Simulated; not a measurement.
# CeTe3 (Ama2): the equilibrium volume, part 2 of 2

Aim: the volume at which the pressure of CeTe3 (Ama2) vanishes.

DFT PBE, scalar-relativistic, plane waves, PAW.

### 3 Full relaxation

input.yaml reads:

```yaml
crystal:
  lattice:
    - [4.39946786, 0.0, 0.0]
    - [0.0, 13.02964476, 2.19386449]
    - [0.0, -13.02964476, 2.19386449]
  atoms:
    - { symbol: Ce, position: [0.75, 0.08891, 0.75109] }
    - { symbol: Ce, position: [0.25, 0.75109, 0.08891] }
    - { symbol: Te, position: [0.25, 0.99311, 0.85369] }
    - { symbol: Te, position: [0.75, 0.85369, 0.99311] }
    - { symbol: Te, position: [0.25, 0.35218, 0.49222] }
    - { symbol: Te, position: [0.75, 0.49222, 0.35218] }
    - { symbol: Te, position: [0.75, 0.21373, 0.62207] }
    - { symbol: Te, position: [0.25, 0.62207, 0.21373] }
basis:
  ecutwfc: 420
kpoints:
  mp_grid: { grid: [8, 8, 8] }
hamiltonian:
  xc: pbe
scf:
  occupations: { method: gaussian, width: 0.05 }
output:
  forces: true
  stress: true
  eigenvalues: true
relax:
  adjacent_minimum: "off"
  f_tol: 0.005
  max_steps: 80
  cell: { stress_tol: 0.05 }
```

On the command line:

```bash
dft run input.yaml --threads 8 --pin off --max-ram 14336MiB --backend cpu --events-out ev --progress --plain --runs-dir out
```

What it wrote:

```text
Warning: RAYON_NUM_THREADS=8 ignored (pool sized by the plan → 8); use --threads N
basis.fft_grid_basis auto: the FFT boxes are laid along the combinations [[1, 0, 0], [0, 1, 1], [0, 0, 1]] of the cell's own vectors, 4.399, 4.388 and 13.213 Å long. The dense box has 30×30×90 points. Along the cell's own vectors, as sized, it would have 30×90×90, 3.00 times as many. Of the 4 symmetry operations that the crystal satisfies within crystal.symmetry.tolerance (time reversal apart; of a slab, those that keep its plane) the dense box along the cell's own vectors carries 4, and the one as laid loses 2 of those. basis.fft_grid_basis: typed keeps the cell's own vectors: state it where this run's energies or levels are differenced outside the engine with another run's, or held beside a run that keeps those vectors.
band count auto-derived: 79 (N_el = 120.0; filled up to band 60; 72 by the electrons, moments and atoms)
Engine: dft, aarch64-unknown-linux-gnu
Pseudopotentials: kind: paw
Pseudopotential: Ce, paw, valence charge 12, recommended cutoff 420 eV (normal), Ce.paw
Pseudopotential: Te, paw, valence charge 16, recommended cutoff 420 eV (normal), Te.paw
Functional definition: PBE
  parameter kappa = 0.804
  parameter beta = 0.06672455060314922
  exchange = pbe_x(kappa = kappa, mu = beta*pi^2/3)
  correlation = pbe_c(beta = beta)
Crystal: 8 atoms, lattice volume = 251.520 Å³
Basis set: ecut = 420 eV, 4975 PW (Γ), FFT grids on a1, a2+a3, a3, exchange–correlation on 60×60×180 points (8 copies of the dense FFT grid, shifted against one another)
Bands: 79, of which v1, the nominal top of the filled ones, is band 60 counted from 1 (59 counted from 0)
Symmetry: 4 space group operations
Space group: Ama2 (ITA 40), of the structure as read, at distance tolerance 6.3e-5 Å
k-points: 105 of 512 (time reversal used)
Non-local potential: Ce, projectors of the file, l = 0: 3, l = 1: 2, l = 2: 2, l = 3: 3
Non-local potential: Te, projectors of the file, l = 0: 2, l = 1: 2, l = 2: 2, l = 3: 2
PAW form: soft (Blöchl's): semilocal exchange-correlation on the pseudo side does not see the compensation charge
PAW one-centre angular grid: Ce, 590 points (default); XC on 64 Gauss nodes
PAW one-centre angular grid: Te, 590 points (default); XC on 64 Gauss nodes
Initial density: superposition of atomic densities (neutral atoms: chi_scale 0, normalization atom), corrected by the library's trained network
Initial wavefunctions: pseudopotential atomic-orbital guess
Functional: x = pbe(κ = 0.804, μ = 0.2195149727645171), c = pbe(β = 0.06672455060314922)
SCF iter   1: F=—  HF=-55038.527453 eV  |F-HF|=—  |Δ(HF+E_count)|=         —  Δρ=5.18e-3  dr2=3.77e-2  ethr=1.77e-3  ⟨swp⟩=6.2  Hψ=31880  notcnv=0  defer=14
preconditioner: auto → Kerker (q_TF=auto, 2.412 Å⁻¹)  [metal: Δε(μ)=0.018 eV  Ē_g=5.696 eV  σ=0.050 eV  W_gap=0.20  n_scr=68 (ndim 8)  ℏωp=15.5 eV  f_vac=0.001  D(μ)=18.64/eV (n_scr^D=212)]
SCF iter   2: F=—  HF=-55038.536558 eV  |F-HF|=—  |Δ(HF+E_count)|=   9.10e-3  Δρ=3.19e-3  dr2=1.68e-2  ethr=3.14e-5  ⟨swp⟩=2.7  Hψ=17032  notcnv=0  defer=236
SCF iter   3: F=—  HF=-55038.544305 eV  |F-HF|=—  |Δ(HF+E_count)|=   7.75e-3  Δρ=2.44e-3  dr2=1.30e-2  ethr=1.40e-5  ⟨swp⟩=2.0  Hψ=12199  notcnv=0  defer=236
SCF iter   4: F=—  HF=-55038.542361 eV  |F-HF|=—  |Δ(HF+E_count)|=   1.94e-3  Δρ=4.25e-4  dr2=3.31e-3  ethr=1.09e-5  ⟨swp⟩=2.0  Hψ=8583  notcnv=0  defer=236
SCF iter   5: F=—  HF=-55038.542332 eV  |F-HF|=—  |Δ(HF+E_count)|=   2.90e-5  Δρ=3.36e-4  dr2=2.47e-3  ethr=2.76e-6  ⟨swp⟩=1.0  Hψ=7864  notcnv=0  defer=236
SCF iter   6: F=—  HF=-55038.542168 eV  |F-HF|=—  |Δ(HF+E_count)|=   1.64e-4  Δρ=1.81e-4  dr2=3.46e-4  ethr=2.06e-6  ⟨swp⟩=2.0  Hψ=8761  notcnv=0  defer=236
SCF iter   7: F=—  HF=-55038.542201 eV  |F-HF|=—  |Δ(HF+E_count)|=   3.30e-5  Δρ=3.13e-4  dr2=1.48e-4  ethr=2.88e-7  ⟨swp⟩=1.7  Hψ=8130  notcnv=0  defer=236
SCF iter   8: F=—  HF=-55038.542159 eV  |F-HF|=—  |Δ(HF+E_count)|=   4.24e-5  Δρ=1.06e-4  dr2=3.35e-5  ethr=1.24e-7  ⟨swp⟩=1.2  Hψ=7932  notcnv=0  defer=236
SCF iter   9: F=—  HF=-55038.542263 eV  |F-HF|=—  |Δ(HF+E_count)|=   1.04e-4  Δρ=4.73e-5  dr2=7.81e-6  ethr=2.79e-8  ⟨swp⟩=1.5  Hψ=8003  notcnv=0  defer=236
SCF iter  10: F=—  HF=-55038.542264 eV  |F-HF|=—  |Δ(HF+E_count)|=   4.89e-7  Δρ=3.91e-5  dr2=2.53e-6  ethr=6.51e-9  ⟨swp⟩=2.0  Hψ=10436  notcnv=0  defer=236
SCF iter  11: F=—  HF=-55038.542263 eV  |F-HF|=—  |Δ(HF+E_count)|=   6.47e-7  Δρ=1.24e-5  dr2=3.98e-7  ethr=2.11e-9  ⟨swp⟩=1.3  Hψ=7969  notcnv=0  defer=236
SCF iter  12: F=-55038.542263 eV  HF=-55038.542263 eV  |F-HF|=1.10e-8  |Δ(HF+E_count)|=   1.12e-7  Δρ=4.04e-6  dr2=4.12e-8  ethr=8.33e-11  ⟨swp⟩=9.3  Hψ=38053  notcnv=0
SCF 1 converged in 12 iterations: F = -55038.542263 eV  dr2 = 4.12e-8
relax step   1: F+E_penalty+E_count = -55038.54226312 eV  Δ(F+E_penalty+E_count) = +0.000e0 eV  max|allowed force component| = 5.112e-1 eV/Å  Δτ_max = 0.0000 Å  P = -0.286 GPa  Ω = 251.520 Å³  (12 SCF iters, dr2 threshold 1.00e-7 eV, accepted)
[... from here on, the SCF cycles and remarks between the steps are left out ...]
relax step   2: F+E_penalty+E_count = -55038.67053683 eV  Δ(F+E_penalty+E_count) = -1.283e-1 eV  max|allowed force component| = 2.991e-1 eV/Å  Δτ_max = 0.1948 Å  P = +0.492 GPa  Ω = 254.739 Å³  energy of the carried Pulay correction = -4.174e-4 eV  (9 SCF iters, dr2 threshold 8.00e-7 eV, accepted)
relax step   3: F+E_penalty+E_count = -55038.69370821 eV  Δ(F+E_penalty+E_count) = -2.317e-2 eV  max|allowed force component| = 9.390e-2 eV/Å  Δτ_max = 0.0637 Å  P = -0.060 GPa  Ω = 259.213 Å³  energy of the carried Pulay correction = -9.888e-4 eV  (8 SCF iters, dr2 threshold 8.00e-7 eV, accepted)
relax step   4: F+E_penalty+E_count = -55038.69519668 eV  Δ(F+E_penalty+E_count) = -1.488e-3 eV  max|allowed force component| = 4.193e-2 eV/Å  Δτ_max = 0.0207 Å  P = -0.014 GPa  Ω = 260.398 Å³  energy of the carried Pulay correction = -1.139e-3 eV  (8 SCF iters, dr2 threshold 5.51e-7 eV, accepted)
relax step   5: F+E_penalty+E_count = -55038.69637339 eV  Δ(F+E_penalty+E_count) = -1.177e-3 eV  max|allowed force component| = 2.224e-2 eV/Å  Δτ_max = 0.0335 Å  P = -0.016 GPa  Ω = 261.984 Å³  energy of the carried Pulay correction = -1.338e-3 eV  (8 SCF iters, dr2 threshold 1.10e-7 eV, accepted)
relax step   6: F+E_penalty+E_count = -55038.69658055 eV  Δ(F+E_penalty+E_count) = -2.072e-4 eV  max|allowed force component| = 6.867e-4 eV/Å  Δτ_max = 0.0124 Å  P = +0.015 GPa  Ω = 262.588 Å³  energy of the carried Pulay correction = -1.413e-3 eV  (8 SCF iters, dr2 threshold 3.09e-8 eV, accepted)
relax step   7: F+E_penalty+E_count = -55038.69655064 eV  Δ(F+E_penalty+E_count) = +2.990e-5 eV  max|allowed force component| = 1.438e-3 eV/Å  Δτ_max = 0.0077 Å  P = +0.003 GPa  Ω = 263.101 Å³  energy of the carried Pulay correction = -1.477e-3 eV  (11 SCF iters, accepted)
relax step   8: F+E_penalty+E_count = -55038.69798214 eV  Δ(F+E_penalty+E_count) = -1.431e-3 eV  max|allowed force component| = 1.441e-3 eV/Å  Δτ_max = 0.0000 Å  P = +0.002 GPa  Ω = 263.101 Å³  stress off target by 1.77e-3 GPa  SCF on the basis re-selected at this cell (its energy is not comparable with the rows above)  (8 SCF iters)
basis re-selected at this cell: Δ(F+E_penalty+E_count) = -1.431e-3 eV, ΔP = -0.002 GPa vs the last step (what re-selecting the basis moved, of the pressure what is left beyond the Pulay correction that the steps carried, after the strain that the cell walked since its last selection, with what the two solves' SCF thresholds leave and, on support functions, any second-order correction that the steps lacked; it is no measure of the basis error at this ecutwfc). The dense FFT grid was sized anew with the basis: this SCF ran on 30×30×96 points, the steps before it on 30×30×90, so part of this shift can come from that change (see relax.cell in the input reference). This SCF's stress stands 1.77e-3 GPa from its target on what of the cell is left free (relax.cell.stress_tol is 5.00e-2 GPa) and its largest allowed force component is 1.44e-3 eV/Å (relax.f_tol is 5.00e-3 eV/Å): within both
SCF converged after 8 iterations
Free energy (F): -55038.697982 eV
Harris-Foulkes:  -55038.697982 eV  (|F-HF|=2.47e-10)
Internal energy: -55038.682000 eV  (E = F + TS)
E sigma→0 (E₀):  -55038.689991 eV
Entropy (-TS):   -0.015982 eV (-1.998 meV/atom)
Fermi energy:    10.000210 eV
--- Per-component energies (eV) ---
  E_band       = -1574.899744
  E_kinetic    = 1823.134879
  E_local      = -9027.103648  (includes V_loc(G=0)·N_el)
  E_nonlocal   = -1943.388245
  E_hartree    = 5451.694667
  E_xc         = -1193.068058
  E_vxc        = -1121.477817  (∫ρ·V_xc dr)
  E_paw        = -38931.936917  (= ΣΔE_a)
  E_vpaw       = -2209.452703  (= ΣTr[D̂ρ^β])
  E_aug_tail   = -0.001104  (compensation charges beyond the density's cutoff)
  E_ewald      = -11218.013573
  E_smearing   = -0.015982  (= −TS)
  E_closure    = 0.000000  (closes the sum)
  Σ components = -55038.697982   (vs F -55038.697982, Δ=0.00e0)
--- Forces (eV/Å), atoms counted from 1 ---
  atom   1  Ce     0.00000000     0.00039229    -0.00006989
  atom   2  Ce     0.00000000    -0.00039229    -0.00006989
  atom   3  Te     0.00000000     0.00008032    -0.00000503
  atom   4  Te     0.00000000    -0.00008032    -0.00000503
  atom   5  Te     0.00000000    -0.00034776     0.00008641
  atom   6  Te     0.00000000     0.00034776     0.00008641
  atom   7  Te     0.00000000     0.00144110    -0.00001141
  atom   8  Te     0.00000000    -0.00144110    -0.00001141
  max |Σ_I F_I| component: 1.60e-7 eV/Å
--- Stress (GPa, compression-positive) ---
        0.001543      -0.000000       0.000000
       -0.000000       0.001298       0.000000
        0.000000       0.000000       0.001765
  P = ⅓ Tr σ = 0.0015 GPa (0.015 kbar)
--- Band table (eV; the first three rows and the last of 105) ---
  k-point 0: bands = ["-27.1547", "-27.1547", "-27.1225", "-27.1225", "-27.0799", "-27.0799", "-27.0382", "-27.0382", "-26.9647", "-26.9646", "-26.9635", "-26.9634", "-26.9430", "-26.9430", "-26.9417", "-26.9417", "-26.9241", "-26.9240", "-26.8813", "-26.8813", "-26.4930", "-26.4902", "-26.4800", "-26.4785", "-26.4742", "-26.4710", "-26.4710", "-26.4702", "-26.4678", "-26.4678", "-24.8992", "-24.8950", "-7.8809", "-7.8067", "-7.6576", "-7.6574", "-7.6480", "-7.6477", "-2.9095", "-2.7840", "-1.2670", "-0.5929", "1.1389", "1.1390", "5.7127", "5.9358", "5.9419", "6.0019", "6.0051", "6.3879", "7.0764", "7.6641", "7.6660", "8.6069", "8.6876", "8.8680", "8.8687", "9.3509", "9.9375", "10.0816", "10.1039", "10.1040", "10.1046", "10.1545", "10.1797", "10.2356", "10.2387", "10.2601", "10.3501", "10.3541", "10.6258", "10.6261", "11.5307", "11.8328", "11.8618", "11.8959", "11.9466", "11.9599", "11.9830"]
[... 3 lines left out ...]
--- Relaxed structure (7 steps of the walk, 7 accepted, 1 SCFs on fresh bases) ---
  F+E_penalty+E_count = -55038.69798214 eV   max|allowed force component| = 1.441e-3 eV/Å   (the final SCF, on the basis selected at the relaxed cell)
  cell:  # Å, volume = 263.1009 Å³
    - [4.426609359059466, -5.771892726234852e-33, -2.6846012680162102e-34]
    - [-1.7228146531985127e-32, 13.429365079990845, 2.212919401727488]
    - [1.6960402723909678e-32, -13.429365079990845, 2.212919401727488]
  atoms:
    - { symbol: Ce, position: [0.7499999999999999, 0.09227108285924263, 0.7494886522430078] }
    - { symbol: Ce, position: [0.25, 0.7494886522430078, 0.09227108285924263] }
    - { symbol: Te, position: [0.25, 1.002102888281017, 0.8396386701246699] }
    - { symbol: Te, position: [0.7499999999999999, 0.8396386701246699, 1.002102888281017] }
    - { symbol: Te, position: [0.25, 0.3396053388472167, 0.5021336306674855] }
    - { symbol: Te, position: [0.7499999999999999, 0.5021336306674856, 0.3396053388472168] }
    - { symbol: Te, position: [0.7499999999999999, 0.2147305669932456, 0.6270291699841148] }
    - { symbol: Te, position: [0.25, 0.6270291699841148, 0.2147305669932456] }
```

Run time: 4.3 min. Hardware: 8 threads of Arm Neoverse V2, shared host; peak memory 2.1 GiB.

How the relaxation went:

| step | energy from step 1 (meV/atom) | largest force component (eV/Å) | pressure (GPa) | volume (Å³/atom) |
| --- | --- | --- | --- | --- |
| 1 | 0.0 | 0.511 | -0.29 | 31.440 |
| 2 | -16.0 | 0.299 | 0.49 | 31.842 |
| 3 | -18.9 | 0.094 | -0.06 | 32.402 |
| 4 | -19.1 | 0.042 | -0.01 | 32.550 |
| 5 | -19.3 | 0.022 | -0.02 | 32.748 |
| 6 | -19.3 | 0.001 | 0.01 | 32.824 |
| 7 | -19.3 | 0.001 | 0.00 | 32.888 |
| 8 | -19.5 | 0.001 | 0.00 | 32.888 |

Step 1 is the start. Step 8 repeats the geometry before it on a plane-wave basis chosen anew for the final cell, which shifts the energy by -0.2 meV/atom. The run keeps the 4 symmetry operations that it found, so it can't reach a distortion that breaks them.

This gives: volume 32.888 Å³/atom, pressure 0.00 GPa, a metal on this mesh.

### 4 The cell, before and after

The cell before and after:

| cell as typed | before | after | change |
| --- | --- | --- | --- |
| a (Å) | 4.399 | 4.427 | +0.6 % |
| b (Å) | 13.213 | 13.610 | +3.0 % |
| c (Å) | 13.213 | 13.610 | +3.0 % |
| α (°) | 160.88 | 161.29 | +0.40° |
| volume (Å³/atom) | 31.440 | 32.888 | +4.6 % |
| shortest distance (Å) | 3.103 | 3.130 | +0.9 % |
| space group | Ama2 | Cmcm | changed |

### 5 Outcome

This closing draws on all 2 parts. Changes of volume or cell count from the first structure of part 1.

| quantity | value |
| --- | --- |
| volume | 32.888 Å³/atom |
| pressure | 0.00 GPa |
| conventional cell | a = 4.426 Å, b = 26.859 Å, c = 4.427 Å, α = 90.00°, β = 90.00°, γ = 90.00° |
| gap on the mesh | none (metal) |

In words: Over the 2 runs shown the cell moved from 31.44 to 32.89 Å³/atom, a change of +4.6 %, where the pressure is zero within 0.01 GPa. The space group found at 0.01 Å changed from Ama2 to Cmcm. Spin polarisation wasn't allowed in this run. Spin–orbit coupling is left out, though the cell holds Ce; it can open a gap where p bands cross. No dispersion term is included, so distances between weakly bound layers or units are the least certain numbers. No U acts on the 4f shell, so its levels can lie too near the Fermi level. Spin–orbit coupling is left out, though the cell holds Ce; it splits the 4f levels.
